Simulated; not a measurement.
Molecular dynamics of K₄PH₄S₃O₁₆, charge -1

Input:

```yaml
accuracy: low
crystal:
  lattice:
    - [7.461239, 0.0, 0.0]
    - [0.599923, 7.670861, 0.0]
    - [0.288998, 2.526179, 7.290433]
  atoms:
    - { symbol: K, position: [0.161909, 0.186634, 0.336222] }
    - { symbol: K, position: [0.465423, 0.256631, 0.776582] }
    - { symbol: K, position: [0.53726, 0.743056, 0.223697] }
    - { symbol: K, position: [0.838414, 0.809316, 0.663803] }
    - { symbol: H, position: [0.009977, 0.473486, 0.524568] }
    - { symbol: H, position: [0.250847, 0.580929, 0.966087] }
    - { symbol: H, position: [0.750028, 0.420556, 0.030679] }
    - { symbol: H, position: [0.868696, 0.989409, 0.915644] }
    - { symbol: P, position: [0.95986, 0.277096, 0.809308] }
    - { symbol: S, position: [0.035547, 0.72354, 0.197861] }
    - { symbol: S, position: [0.373242, 0.779784, 0.723132] }
    - { symbol: S, position: [0.627028, 0.221287, 0.275615] }
    - { symbol: O, position: [0.059278, 0.346558, 0.61576] }
    - { symbol: O, position: [0.115951, 0.194455, 0.952435] }
    - { symbol: O, position: [0.155042, 0.569128, 0.169007] }
    - { symbol: O, position: [0.149309, 0.881501, 0.189654] }
    - { symbol: O, position: [0.205691, 0.896815, 0.659572] }
    - { symbol: O, position: [0.313675, 0.577411, 0.846761] }
    - { symbol: O, position: [0.519113, 0.149698, 0.158212] }
    - { symbol: O, position: [0.482302, 0.737721, 0.57641] }
    - { symbol: O, position: [0.517324, 0.26271, 0.423372] }
    - { symbol: O, position: [0.480609, 0.84935, 0.842289] }
    - { symbol: O, position: [0.685295, 0.421838, 0.152191] }
    - { symbol: O, position: [0.794156, 0.103893, 0.340257] }
    - { symbol: O, position: [0.844379, 0.111573, 0.80702] }
    - { symbol: O, position: [0.840788, 0.432037, 0.8443] }
    - { symbol: O, position: [0.894084, 0.792099, 0.051554] }
    - { symbol: O, position: [0.943896, 0.656537, 0.383383] }
total_charge: -1
basis:
  ecutwfc: 420.0
kpoints:
  mp_grid: { grid: [1, 1, 1] }
hamiltonian:
  xc: pbe
scf:
  occupations: { method: fermi_dirac, width: 0.05 }
  lower_state_search: "off"
md:
  timestep: 0.75
  n_steps: 240
  ensemble: nvt_langevin
  temperature: 1500.0
  initial_velocities: maxwell_boltzmann
  seed: 229685
  friction: 0.005
```

Launched with:

```bash
$ dft run input.yaml --threads 1 --pin off --max-ram 3072MiB --backend cpu --events-out ev --progress --plain --runs-dir out
```

It starts from an unrelaxed structure (largest force component 4.22 eV/Å).

Output, in part (step lines):

```
md step     0: t =     0.00 fs  T =  1446.4 K  F+E_penalty+E_count = -18757.97919149 eV  E_kin = 5.235030 eV  (11 SCF iters)
md step     1: t =     0.75 fs  T =  1402.5 K  F+E_penalty+E_count = -18757.75550621 eV  E_kin = 5.075921 eV  (9 SCF iters)
md step     2: t =     1.50 fs  T =  1314.2 K  F+E_penalty+E_count = -18757.41988906 eV  E_kin = 4.756608 eV  (9 SCF iters)
md step     3: t =     2.25 fs  T =  1225.1 K  F+E_penalty+E_count = -18757.06365219 eV  E_kin = 4.434014 eV  (9 SCF iters)
md step     4: t =     3.00 fs  T =  1174.5 K  F+E_penalty+E_count = -18756.75233384 eV  E_kin = 4.251022 eV  (8 SCF iters)
md step     5: t =     3.75 fs  T =  1082.6 K  F+E_penalty+E_count = -18756.51906270 eV  E_kin = 3.918084 eV  (6 SCF iters)
md step     6: t =     4.50 fs  T =  1013.4 K  F+E_penalty+E_count = -18756.37195843 eV  E_kin = 3.667665 eV  (6 SCF iters)
md step     7: t =     5.25 fs  T =  1015.4 K  F+E_penalty+E_count = -18756.30752833 eV  E_kin = 3.675192 eV  (6 SCF iters)
[... lines left out ...]
md step   240: t =   180.00 fs  T =  1261.9 K  F+E_penalty+E_count = -18754.79427894 eV  E_kin = 4.567015 eV  (9 SCF iters)
```

The steps, from the saved trajectory:

```csv
time (fs),T (K),potential energy less start (eV)
0.0,1446,0.000
6.0,990,1.693
12.0,954,1.572
18.0,892,1.857
24.0,880,2.010
30.0,846,2.016
36.0,969,1.941
42.0,911,2.340
48.0,805,2.453
54.0,1030,2.017
60.0,994,2.378
66.0,724,3.161
72.0,986,2.721
78.0,1274,1.871
84.0,1086,2.750
90.0,1118,2.677
96.0,1093,2.728
102.0,970,3.361
108.0,1099,2.810
114.0,1163,2.429
120.0,1245,2.644
126.0,1084,3.228
132.0,963,3.909
138.0,991,3.659
144.0,1069,3.393
150.0,1080,3.153
156.0,1023,3.477
162.0,781,4.405
168.0,1057,3.481
174.0,1394,2.677
180.0,1262,3.185
```

The run went to its last step. The mean temperature of the second half is 27 % below the set value. A run of 0.18 ps of so small a system gives no equilibrium averages. Limits of this set-up: coarse k mesh, low accuracy level, charged cell in a uniform background, uncorrected.

Mean squared displacements from the first frame to the last, about the centre of mass: K 0.34 Å², H 0.38 Å², P 0.20 Å², S 0.10 Å², O 0.54 Å².

Last frame:

```xyz
28
Lattice="7.4612 0.0000 0.0000 0.5999 7.6709 0.0000 0.2890 2.5262 7.2904" Properties=species:S:1:pos:R:3
K 1.247 2.224 2.103
K 3.382 3.413 5.298
K 3.576 5.765 1.950
K 6.826 7.909 4.588
H -0.018 4.742 4.003
H 1.845 6.201 6.607
H 5.466 2.788 -0.178
H 7.525 9.803 7.274
P 7.630 4.130 6.149
S 0.231 5.709 1.879
S 3.336 7.591 5.567
S 4.533 1.933 1.958
O 0.714 4.383 4.507
O 1.504 3.747 6.848
O 1.052 4.448 1.558
O 0.857 6.618 2.888
O 2.052 8.194 5.135
O 2.866 6.200 6.293
O 3.906 0.580 1.815
O 4.237 7.031 4.536
O 3.640 2.866 2.789
O 4.102 8.554 6.374
O 4.532 2.576 0.615
O 5.846 1.799 2.510
O 6.571 3.100 6.157
O 7.006 5.593 6.586
O 7.578 6.484 0.526
O 6.474 5.201 2.579
```

The run took 13 min on 1 thread of Intel(R) Xeon(R) Platinum 8259CL CPU @ 2.50GHz (Skylake/Cascade Lake), on a shared host, peak memory 0.58 GiB.
